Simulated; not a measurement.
# Ag3Au: one candidate structure

Aim: relax Ag3Au from this start, structure listed in a database for this formula (I4/mmm, No. 139), and see where it ends.

Method: DFT PBE, scalar-relativistic, plane waves, PAW.

### Step 1. The structure to begin with

It takes space group I4/mmm (No. 139, tetragonal). The conventional cell has a = 4.119 Å, b = 4.119 Å, c = 8.195 Å, α = 90.00°, β = 90.00°, γ = 90.00°. Around Ag (site symmetry -4m2) lie 8 Ag at 2.91 Å and 4 Au at 2.91 Å. Around Ag (site symmetry 4/mmm) lie 8 Ag at 2.91 Å and 4 Au at 2.91 Å. Au (site symmetry 4/mmm) is surrounded by 12 Ag at 2.91 Å.

Structure file:

```xyz
4
Lattice="-2.0595 2.0595 4.0976 2.0595 -2.0595 4.0976 2.0595 2.0595 -4.0976" Properties=species:S:1:pos:R:3 pbc="T T T"
Ag    0.0000    2.0595    2.0488
Ag    2.0595    0.0000    2.0488
Ag    0.0000    0.0000    4.0976
Au    0.0000    0.0000    0.0000
```

### Step 2. Quick check of gap, pressure and forces

input.yaml reads:

```yaml
crystal:
  lattice:
    - [-2.059501, 2.059501, 4.09760052]
    - [2.059501, -2.059501, 4.09760052]
    - [2.059501, 2.059501, -4.09760052]
  atoms:
    - { symbol: Ag, position: [0.75, 0.25, 0.5] }
    - { symbol: Ag, position: [0.25, 0.75, 0.5] }
    - { symbol: Ag, position: [0.5, 0.5, 0.0] }
    - { symbol: Au, position: [0.0, 0.0, 0.0] }
basis:
  ecutwfc: 420
kpoints:
  mp_grid: { grid: [6, 6, 6] }
hamiltonian:
  xc: pbe
scf:
  occupations: { method: gaussian, width: 0.1 }
  lower_state_search: "off"
output:
  forces: true
  stress: true
  eigenvalues: true
```

Launch:

```bash
> dft run input.yaml --threads 1 --pin off --max-ram 2560MiB --backend cpu --events-out ev --progress --plain --runs-dir out
```

Standard output, shortened:

```text
[...]
SCF converged after 6 iterations
Free energy (F): -35921.167102 eV
[...]
E sigma→0 (E₀):  -35921.164173 eV
Entropy (-TS):   -0.005858 eV (-1.465 meV/atom)
Fermi energy:    17.657655 eV
[...]
--- Forces (eV/Å), atoms counted from 1 ---
  atom   1  Ag    -0.00000000     0.00000000     0.00000000
  atom   2  Ag     0.00000000     0.00000000     0.00000000
  atom   3  Ag     0.00000000     0.00000000     0.00000000
  atom   4  Au    -0.00000000     0.00000000     0.00000000
[...]
--- Stress (GPa, compression-positive) ---
        2.875984       0.000000       0.000000
        0.000000       2.875984       0.000000
       -0.000000      -0.000000       3.570469
  P = ⅓ Tr σ = 3.1075 GPa (31.075 kbar)
--- Band table (eV; the first three rows and the last of 30) ---
[...]
```

Run time: 3 s. Hardware: 1 thread of Intel Xeon Platinum 8488C (Sapphire Rapids), shared host; peak memory 0.46 GiB.

Read-out: pressure 3.1 GPa, largest force 0.00 eV/Å, gap on this mesh none (metal). The gap decides the next run's mesh: 16×16×16 points.

### Step 3. Relaxing cell and atoms

Changes to input.yaml since step 2:

```diff
@@ -13,3 +13,3 @@
 kpoints:
-  mp_grid: { grid: [6, 6, 6] }
+  mp_grid: { grid: [16, 16, 16] }
 hamiltonian:
@@ -18,3 +18,2 @@
   occupations: { method: gaussian, width: 0.1 }
-  lower_state_search: "off"
 output:
@@ -23 +22,6 @@
   eigenvalues: true
+relax:
+  adjacent_minimum: "off"
+  f_tol: 0.01
+  max_steps: 80
+  cell: { stress_tol: 0.05 }
```

Launch:

```bash
> dft run input.yaml --threads 1 --pin off --max-ram 2560MiB --backend cpu --events-out ev --progress --plain --runs-dir out
```

Standard output:

```text
Warning: RAYON_NUM_THREADS=1 ignored (pool sized by the plan → 1); use --threads N
Engine: dft, x86_64-unknown-linux-gnu
Pseudopotentials: kind: paw
Pseudopotential: Ag, paw, valence charge 19, recommended cutoff 420 eV (normal), Ag.paw
Pseudopotential: Au, paw, valence charge 19, recommended cutoff 420 eV (normal), Au.paw
Functional definition: PBE
  parameter kappa = 0.804
  parameter beta = 0.06672455060314922
  exchange = pbe_x(kappa = kappa, mu = beta*pi^2/3)
  correlation = pbe_c(beta = beta)
Crystal: 4 atoms, lattice volume = 69.521 Å³
Basis set: ecut = 420 eV, 1361 PW (Γ), exchange–correlation on 72×72×72 points (8 copies of the dense FFT grid, shifted against one another)
Bands: 46, of which v1, the nominal top of the filled ones, is band 38 counted from 1 (37 counted from 0)
Symmetry: 16 space group operations
Space group: I4/mmm (ITA 139), of the structure as read, at distance tolerance 4.1e-5 Å
k-points: 349 of 4096
Non-local potential: Ag, projectors of the file, l = 0: 3, l = 1: 2, l = 2: 2, l = 3: 1
Non-local potential: Au, projectors of the file, l = 0: 3, l = 1: 2, l = 2: 2, l = 3: 1
PAW form: soft (Blöchl's): semilocal exchange-correlation on the pseudo side does not see the compensation charge
PAW one-centre angular grid: Ag, 590 points (default); XC on 64 Gauss nodes
PAW one-centre angular grid: Au, 590 points (default); XC on 64 Gauss nodes
Initial density: superposition of atomic densities (neutral atoms: chi_scale 0, normalization atom), corrected by the library's trained network
Initial wavefunctions: pseudopotential atomic-orbital guess
Functional: x = pbe(κ = 0.804, μ = 0.2195149727645171), c = pbe(β = 0.06672455060314922)
SCF iter   1: F=—  HF=-35921.151190 eV  |F-HF|=—  |Δ(HF+E_count)|=         —  Δρ=1.78e-3  dr2=2.26e-3  ethr=1.77e-3  ⟨swp⟩=5.6  Hψ=51182  notcnv=0  defer=342
preconditioner: auto → Kerker (q_TF=auto, 2.769 Å⁻¹)  [metal: Δε(μ)=0.013 eV  Ē_g=10.871 eV  σ=0.100 eV  W_gap=0.08  n_scr=30 (ndim 8)  ℏωp=29.5 eV  f_vac=0.000  D(μ)=0.99/eV (n_scr^D=2)]
SCF iter   2: F=—  HF=-35921.152696 eV  |F-HF|=—  |Δ(HF+E_count)|=   1.51e-3  Δρ=7.77e-4  dr2=3.04e-4  ethr=2.97e-6  ⟨swp⟩=2.1  Hψ=26488  notcnv=0  defer=397
SCF iter   3: F=—  HF=-35921.152828 eV  |F-HF|=—  |Δ(HF+E_count)|=   1.32e-4  Δρ=2.52e-4  dr2=2.10e-5  ethr=4.00e-7  ⟨swp⟩=2.0  Hψ=22350  notcnv=0  defer=397
SCF iter   4: F=—  HF=-35921.152847 eV  |F-HF|=—  |Δ(HF+E_count)|=   1.93e-5  Δρ=5.26e-5  dr2=1.98e-6  ethr=2.76e-8  ⟨swp⟩=2.0  Hψ=28294  notcnv=0  defer=397
SCF iter   5: F=—  HF=-35921.152847 eV  |F-HF|=—  |Δ(HF+E_count)|=   2.34e-7  Δρ=1.78e-5  dr2=4.88e-7  ethr=2.60e-9  ⟨swp⟩=2.4  Hψ=26420  notcnv=0  defer=397
SCF iter   6: F=-35921.152847 eV  HF=-35921.152847 eV  |F-HF|=3.34e-8  |Δ(HF+E_count)|=   9.63e-8  Δρ=6.98e-6  dr2=5.80e-8  ethr=1.32e-10  ⟨swp⟩=7.1  Hψ=71856  notcnv=0
SCF 1 converged in 6 iterations: F = -35921.152847 eV  dr2 = 5.80e-8
relax step   1: F+E_penalty+E_count = -35921.15284654 eV  Δ(F+E_penalty+E_count) = +0.000e0 eV  max|allowed force component| = 4.337e-18 eV/Å  Δτ_max = 0.0000 Å  P = +2.813 GPa  Ω = 69.521 Å³  (6 SCF iters, dr2 threshold 1.00e-7 eV, accepted)
Crystal: 4 atoms, lattice volume = 73.646 Å³
Basis set: ecut = 420 eV, 1417 PW (Γ), exchange–correlation on 72×72×72 points (8 copies of the dense FFT grid, shifted against one another)
Initial density: handed on by an earlier stage of this run
Initial wavefunctions: those handed on with the density
iter 1 solved again at ethr=5.17e-5 eV; its pass at ethr=3.10e-3 eV (dr2=3.93e-2 eV) is discarded
SCF iter   1: F=—  HF=-35921.155132 eV  |F-HF|=—  |Δ(HF+E_count)|=         —  Δρ=5.84e-3  dr2=4.01e-2  ethr=5.17e-5  ⟨swp⟩=1.4  Hψ=74564  notcnv=0
preconditioner: auto → Kerker (q_TF=auto, 2.743 Å⁻¹)  [metal: Δε(μ)=0.018 eV  Ē_g=10.451 eV  σ=0.100 eV  W_gap=0.10  n_scr=30 (ndim 8)  ℏωp=28.7 eV  f_vac=0.000  D(μ)=1.14/eV (n_scr^D=2)]
SCF iter   2: F=—  HF=-35921.146337 eV  |F-HF|=—  |Δ(HF+E_count)|=   8.80e-3  Δρ=2.64e-3  dr2=8.16e-3  ethr=5.17e-5  ⟨swp⟩=1.8  Hψ=21707  notcnv=0
SCF iter   3: F=—  HF=-35921.144442 eV  |F-HF|=—  |Δ(HF+E_count)|=   1.89e-3  Δρ=9.67e-4  dr2=7.64e-4  ethr=1.07e-5  ⟨swp⟩=2.2  Hψ=20154  notcnv=0
SCF iter   4: F=—  HF=-35921.144354 eV  |F-HF|=—  |Δ(HF+E_count)|=   8.82e-5  Δρ=2.33e-4  dr2=5.49e-5  ethr=1.01e-6  ⟨swp⟩=2.3  Hψ=27754  notcnv=0
SCF iter   5: F=—  HF=-35921.144346 eV  |F-HF|=—  |Δ(HF+E_count)|=   7.73e-6  Δρ=1.09e-4  dr2=1.06e-5  ethr=7.22e-8  ⟨swp⟩=2.0  Hψ=23037  notcnv=0
SCF iter   6: F=—  HF=-35921.144344 eV  |F-HF|=—  |Δ(HF+E_count)|=   1.86e-6  Δρ=3.23e-5  dr2=1.02e-6  ethr=1.40e-8  ⟨swp⟩=2.0  Hψ=23683  notcnv=0
SCF iter   7: F=-35921.144344 eV  HF=-35921.144344 eV  |F-HF|=8.05e-8  |Δ(HF+E_count)|=   8.08e-8  Δρ=1.18e-5  dr2=1.38e-7  ethr=5.26e-10  ⟨swp⟩=5.3  Hψ=61788  notcnv=0
SCF 2 converged in 7 iterations: F = -35921.144344 eV  dr2 = 1.38e-7
relax step   2: F+E_penalty+E_count = -35921.14434405 eV  Δ(F+E_penalty+E_count) = +8.502e-3 eV  max|allowed force component| = 6.072e-18 eV/Å  Δτ_max = 0.0000 Å  P = -2.961 GPa  Ω = 73.646 Å³  energy of the carried Pulay correction = -1.629e-3 eV  (7 SCF iters, dr2 threshold 4.00e-7 eV, rejected (line search))
Crystal: 4 atoms, lattice volume = 71.415 Å³
Basis set: ecut = 420 eV, 1401 PW (Γ), exchange–correlation on 72×72×72 points (8 copies of the dense FFT grid, shifted against one another)
iter 1 solved again at ethr=1.64e-5 eV; its pass at ethr=3.10e-3 eV (dr2=1.24e-2 eV) is discarded
SCF iter   1: F=—  HF=-35921.170440 eV  |F-HF|=—  |Δ(HF+E_count)|=         —  Δρ=3.16e-3  dr2=1.12e-2  ethr=1.64e-5  ⟨swp⟩=1.7  Hψ=65951  notcnv=0
preconditioner: auto → Kerker (q_TF=auto, 2.757 Å⁻¹)  [metal: Δε(μ)=0.012 eV  Ē_g=10.632 eV  σ=0.100 eV  W_gap=0.07  n_scr=30 (ndim 8)  ℏωp=29.1 eV  f_vac=0.000  D(μ)=1.04/eV (n_scr^D=2)]
SCF iter   2: F=—  HF=-35921.167998 eV  |F-HF|=—  |Δ(HF+E_count)|=   2.44e-3  Δρ=1.39e-3  dr2=2.15e-3  ethr=1.47e-5  ⟨swp⟩=1.8  Hψ=20116  notcnv=0
SCF iter   3: F=—  HF=-35921.167496 eV  |F-HF|=—  |Δ(HF+E_count)|=   5.02e-4  Δρ=5.13e-4  dr2=2.06e-4  ethr=2.83e-6  ⟨swp⟩=2.3  Hψ=21379  notcnv=0
SCF iter   4: F=—  HF=-35921.167469 eV  |F-HF|=—  |Δ(HF+E_count)|=   2.66e-5  Δρ=1.13e-4  dr2=1.20e-5  ethr=2.70e-7  ⟨swp⟩=2.2  Hψ=27304  notcnv=0
SCF iter   5: F=—  HF=-35921.167459 eV  |F-HF|=—  |Δ(HF+E_count)|=   9.58e-6  Δρ=5.88e-5  dr2=2.67e-6  ethr=1.57e-8  ⟨swp⟩=2.0  Hψ=23646  notcnv=0
SCF iter   6: F=—  HF=-35921.167460 eV  |F-HF|=—  |Δ(HF+E_count)|=   1.11e-6  Δρ=1.74e-5  dr2=2.83e-7  ethr=3.52e-9  ⟨swp⟩=2.1  Hψ=25982  notcnv=0
SCF iter   7: F=—  HF=-35921.167460 eV  |F-HF|=—  |Δ(HF+E_count)|=   3.10e-8  Δρ=6.25e-6  dr2=3.60e-8  ethr=3.73e-10  ⟨swp⟩=2.1  Hψ=23929  notcnv=0
SCF iter   8: F=—  HF=-35921.167460 eV  |F-HF|=—  |Δ(HF+E_count)|=   3.96e-9  Δρ=2.81e-6  dr2=5.85e-9  ethr=4.74e-11  ⟨swp⟩=2.1  Hψ=23724  notcnv=0
SCF iter   9: F=—  HF=-35921.167460 eV  |F-HF|=—  |Δ(HF+E_count)|=   1.00e-9  Δρ=8.87e-7  dr2=7.48e-10  ethr=7.69e-12  ⟨swp⟩=2.0  Hψ=24006  notcnv=0
SCF iter  10: F=—  HF=-35921.167460 eV  |F-HF|=—  |Δ(HF+E_count)|=  4.37e-11  Δρ=2.22e-7  dr2=4.70e-11  ethr=1.00e-12  ⟨swp⟩=2.0  Hψ=27896  notcnv=0
SCF iter  11: F=-35921.167460 eV  HF=-35921.167460 eV  |F-HF|=0.00e0  |Δ(HF+E_count)|=    0.00e0  Δρ=4.68e-8  dr2=2.12e-12  ethr=1.00e-12  ⟨swp⟩=4.0  Hψ=51650  notcnv=0
the search or the solves at the SCF's close seem to have found levels that the self-consistency loop had missed (the run counts 3). By its estimate they hold under 1e-12 electrons; where the run keeps them, the occupations were computed again with them
SCF 3 converged in 11 iterations: F = -35921.167460 eV  dr2 = 2.12e-12
relax step   3: F+E_penalty+E_count = -35921.16746046 eV  Δ(F+E_penalty+E_count) = -1.461e-2 eV  max|allowed force component| = 7.806e-18 eV/Å  Δτ_max = 0.0000 Å  P = -0.130 GPa  Ω = 71.415 Å³  energy of the carried Pulay correction = -7.596e-4 eV  (11 SCF iters, accepted)
Crystal: 4 atoms, lattice volume = 71.330 Å³
iter 1 solved again at ethr=1.74e-8 eV; its pass at ethr=3.10e-3 eV (dr2=1.33e-5 eV) is discarded
SCF iter   1: F=—  HF=-35921.167544 eV  |F-HF|=—  |Δ(HF+E_count)|=         —  Δρ=1.25e-4  dr2=1.71e-5  ethr=1.74e-8  ⟨swp⟩=2.0  Hψ=63190  notcnv=0
preconditioner: auto → Kerker (q_TF=auto, 2.757 Å⁻¹)  [metal: Δε(μ)=0.005 eV  Ē_g=10.662 eV  σ=0.100 eV  W_gap=0.03  n_scr=30 (ndim 8)  ℏωp=29.2 eV  f_vac=0.000  D(μ)=1.04/eV (n_scr^D=2)]
SCF iter   2: F=—  HF=-35921.167540 eV  |F-HF|=—  |Δ(HF+E_count)|=   3.45e-6  Δρ=5.57e-5  dr2=3.36e-6  ethr=1.74e-8  ⟨swp⟩=2.6  Hψ=25759  notcnv=0
SCF iter   3: F=—  HF=-35921.167539 eV  |F-HF|=—  |Δ(HF+E_count)|=   8.00e-7  Δρ=2.04e-5  dr2=3.61e-7  ethr=4.42e-9  ⟨swp⟩=1.9  Hψ=19801  notcnv=0
SCF iter   4: F=-35921.167539 eV  HF=-35921.167539 eV  |F-HF|=1.42e-8  |Δ(HF+E_count)|=   5.54e-8  Δρ=5.42e-6  dr2=2.56e-8  ethr=7.45e-11  ⟨swp⟩=4.5  Hψ=58761  notcnv=0
SCF 4 converged in 4 iterations: F = -35921.167539 eV  dr2 = 2.56e-8
relax step   4: F+E_penalty+E_count = -35921.16753929 eV  Δ(F+E_penalty+E_count) = -7.883e-5 eV  max|allowed force component| = 3.469e-18 eV/Å  Δτ_max = 0.0000 Å  P = -0.009 GPa  Ω = 71.330 Å³  energy of the carried Pulay correction = -7.261e-4 eV  (4 SCF iters, dr2 threshold 5.66e-8 eV, accepted)
Initial wavefunctions: pseudopotential atomic-orbital guess (no wavefunctions were taken with the density)
iter 1 solved again at ethr=4.68e-9 eV; its pass at ethr=3.10e-3 eV (dr2=3.56e-6 eV) is discarded
SCF iter   1: F=—  HF=-35921.168177 eV  |F-HF|=—  |Δ(HF+E_count)|=         —  Δρ=1.40e-4  dr2=8.37e-7  ethr=4.68e-9  ⟨swp⟩=4.2  Hψ=100866  notcnv=0
SCF iter   2: F=—  HF=-35921.168210 eV  |F-HF|=—  |Δ(HF+E_count)|=   3.28e-5  Δρ=7.10e-5  dr2=2.27e-7  ethr=1.10e-9  ⟨swp⟩=2.3  Hψ=29510  notcnv=0
SCF iter   3: F=—  HF=-35921.168221 eV  |F-HF|=—  |Δ(HF+E_count)|=   1.12e-5  Δρ=1.15e-5  dr2=1.07e-8  ethr=2.98e-10  ⟨swp⟩=2.7  Hψ=28444  notcnv=0
SCF iter   4: F=—  HF=-35921.168221 eV  |F-HF|=—  |Δ(HF+E_count)|=   2.34e-7  Δρ=1.13e-6  dr2=1.31e-9  ethr=1.40e-11  ⟨swp⟩=2.3  Hψ=26401  notcnv=0
SCF iter   5: F=—  HF=-35921.168221 eV  |F-HF|=—  |Δ(HF+E_count)|=   1.01e-9  Δρ=4.92e-7  dr2=3.14e-10  ethr=1.72e-12  ⟨swp⟩=1.3  Hψ=16184  notcnv=0
SCF iter   6: F=-35921.168221 eV  HF=-35921.168221 eV  |F-HF|=1.46e-11  |Δ(HF+E_count)|=  3.64e-11  Δρ=1.98e-7  dr2=3.69e-11  ethr=1.00e-12  ⟨swp⟩=3.2  Hψ=57364  notcnv=0
SCF 5 converged in 6 iterations: F = -35921.168221 eV  dr2 = 3.69e-11
relax step   5: F+E_penalty+E_count = -35921.16822110 eV  Δ(F+E_penalty+E_count) = -6.818e-4 eV  max|allowed force component| = 3.469e-18 eV/Å  Δτ_max = 0.0000 Å  P = -0.019 GPa  Ω = 71.330 Å³  stress off target by 3.45e-2 GPa  SCF on the basis re-selected at this cell (its energy is not comparable with the rows above)  (6 SCF iters)
basis re-selected at this cell: Δ(F+E_penalty+E_count) = -6.818e-4 eV, ΔP = -0.009 GPa vs the last step (what re-selecting the basis moved, of the pressure what is left beyond the Pulay correction that the steps carried, after the strain that the cell walked since its last selection, with what the two solves' SCF thresholds leave and, on support functions, any second-order correction that the steps lacked; it is no measure of the basis error at this ecutwfc). This SCF's stress stands 3.45e-2 GPa from its target on what of the cell is left free (relax.cell.stress_tol is 5.00e-2 GPa) and its largest allowed force component is 3.47e-18 eV/Å (relax.f_tol is 1.00e-2 eV/Å): within both
SCF converged after 6 iterations
Free energy (F): -35921.168221 eV
Harris-Foulkes:  -35921.168221 eV  (|F-HF|=1.46e-11)
Internal energy: -35921.163000 eV  (E = F + TS)
E sigma→0 (E₀):  -35921.165611 eV
Entropy (-TS):   -0.005221 eV (-1.305 meV/atom)
Fermi energy:    17.118834 eV
--- Per-component energies (eV) ---
  E_band       = -977.892478
  E_kinetic    = 2185.192852
  E_local      = -8562.374361  (includes V_loc(G=0)·N_el)
  E_nonlocal   = 314.333116
  E_hartree    = 3830.156830
  E_xc         = -781.985686
  E_vxc        = -979.052171  (∫ρ·V_xc dr)
  E_paw        = -21412.840511  (= ΣΔE_a)
  E_vpaw       = -1596.307680  (= ΣTr[D̂ρ^β])
  E_aug_tail   = 0.002471  (compensation charges beyond the density's cutoff)
  E_ewald      = -11493.647711
  E_smearing   = -0.005221  (= −TS)
  E_closure    = -0.000000  (closes the sum)
  Σ components = -35921.168221   (vs F -35921.168221, Δ=0.00e0)
--- Forces (eV/Å), atoms counted from 1 ---
  atom   1  Ag     0.00000000    -0.00000000     0.00000000
  atom   2  Ag    -0.00000000     0.00000000     0.00000000
  atom   3  Ag     0.00000000     0.00000000     0.00000000
  atom   4  Au    -0.00000000     0.00000000    -0.00000000
  max |Σ_I F_I| component: 9.47e-30 eV/Å
--- Stress (GPa, compression-positive) ---
       -0.034467       0.000000       0.000000
        0.000000      -0.034467      -0.000000
       -0.000000      -0.000000       0.012966
  P = ⅓ Tr σ = -0.0187 GPa (-0.187 kbar)
--- Band table (eV; the first three rows and the last of 349) ---
  k-point 0: bands = ["-88.1695", "-74.7028", "-74.6897", "-74.6866", "-39.6155", "-39.6096", "-39.6096", "-38.2262", "-38.2072", "-38.2072", "-38.1811", "-38.1811", "-38.1612", "-38.1325", "-38.1324", "-38.1324", "9.1222", "10.8854", "11.0402", "11.6514", "11.6701", "12.2344", "12.2344", "12.2819", "12.2819", "12.5463", "12.5463", "12.5529", "13.4588", "13.4774", "13.5582", "13.8973", "14.3873", "14.4423", "14.6687", "14.6687", "14.9264", "18.6761", "22.1779", "22.7724", "22.7724", "23.2601", "23.2601", "23.6910", "24.0523", "24.9639"]
  k-point 1: bands = ["-88.1695", "-74.7026", "-74.6898", "-74.6868", "-39.6154", "-39.6097", "-39.6095", "-38.2272", "-38.2057", "-38.2045", "-38.1829", "-38.1815", "-38.1596", "-38.1349", "-38.1330", "-38.1322", "9.2026", "10.9281", "11.0808", "11.6866", "11.7008", "12.1774", "12.2253", "12.2762", "12.3245", "12.5268", "12.5638", "12.5818", "13.4601", "13.4765", "13.5373", "13.8986", "14.3376", "14.3976", "14.5215", "14.6545", "14.8551", "18.9071", "21.5239", "22.3382", "22.5507", "22.6221", "23.2526", "24.4771", "24.6350", "25.6499"]
  k-point 2: bands = ["-88.1695", "-74.7021", "-74.6899", "-74.6873", "-39.6154", "-39.6100", "-39.6092", "-38.2296", "-38.2021", "-38.1969", "-38.1869", "-38.1826", "-38.1560", "-38.1420", "-38.1344", "-38.1316", "9.4378", "11.0327", "11.2172", "11.7859", "11.7885", "12.0214", "12.0688", "12.4033", "12.4128", "12.5124", "12.6202", "12.6595", "13.4372", "13.4552", "13.4789", "13.8830", "14.1630", "14.2322", "14.2730", "14.6092", "14.6908", "19.5138", "20.8294", "21.4389", "21.5754", "21.8994", "23.4109", "25.5221", "25.7762", "25.9646"]
  k-point 348: bands = ["-88.1695", "-74.6969", "-74.6957", "-74.6867", "-39.6136", "-39.6101", "-39.6101", "-38.2209", "-38.2209", "-38.1882", "-38.1735", "-38.1605", "-38.1567", "-38.1567", "-38.1426", "-38.1426", "10.6912", "10.8804", "11.0032", "11.0395", "11.0395", "11.3660", "11.7379", "11.7641", "13.3063", "13.3063", "13.3183", "13.4386", "13.5117", "13.5117", "13.7967", "14.0235", "14.3863", "14.4448", "14.5614", "14.7252", "14.7252", "14.9165", "18.6234", "18.6234", "22.7902", "23.9433", "27.4000", "27.4350", "27.4350", "27.4769"]
--- Relaxed structure (4 steps of the walk, 3 accepted, 1 SCFs on fresh bases) ---
  F+E_penalty+E_count = -35921.16822110 eV   max|allowed force component| = 3.469e-18 eV/Å   (the final SCF, on the basis selected at the relaxed cell)
  cell:  # Å, volume = 71.3300 Å³
    - [-2.0758203558422337, 2.0758203558422337, 4.138399842863377]
    - [2.0758203558422337, -2.0758203558422337, 4.138399842863377]
    - [2.0758203558422337, 2.0758203558422337, -4.138399842863377]
  atoms:
    - { symbol: Ag, position: [0.75, 0.25, 0.5] }
    - { symbol: Ag, position: [0.25, 0.75, 0.5] }
    - { symbol: Ag, position: [0.5, 0.5, -4.059736487452529e-35] }
    - { symbol: Au, position: [-5.311976998865334e-36, -8.348455226540179e-36, -7.78525620779791e-36] }
```

Run time: 3.2 min. Hardware: 1 thread of Intel Xeon Platinum 8488C (Sapphire Rapids), shared host; peak memory 0.98 GiB.

The steps of the relaxation:

```
step  E - E(step 1) (eV/cell)  largest force component (eV/Å)  pressure (GPa)  volume (Å³)
   1                   0.0000                          0.0000            2.81        69.52
   2                   0.0085                          0.0000           -2.96        73.65
   3                  -0.0146                          0.0000           -0.13        71.41
   4                  -0.0147                          0.0000           -0.01        71.33
   5                  -0.0154                          0.0000           -0.02        71.33
```

Step 1 is the start. Step 5 repeats the geometry before it on a plane-wave basis chosen anew for that cell, so its energy need not be comparable with the rows above. Step 2 was tried and not accepted.

Lengths and angles in the start's conventional setting:

|  | before | after | change |
| --- | --- | --- | --- |
| a (Å) | 4.119 | 4.152 | +0.8 % |
| b (Å) | 4.119 | 4.152 | +0.8 % |
| c (Å) | 8.195 | 8.277 | +1.0 % |
| volume (Å³/atom) | 17.38 | 17.83 | +2.6 % |
| shortest distance (Å) | 2.905 | 2.931 | +0.9 % |
| space group (0.01 Å) | I4/mmm | I4/mmm | same |

Forces and stress were held to the start's 16 operations: a distortion of lower symmetry was not tested.

(Part 1 of 2 ends here.)
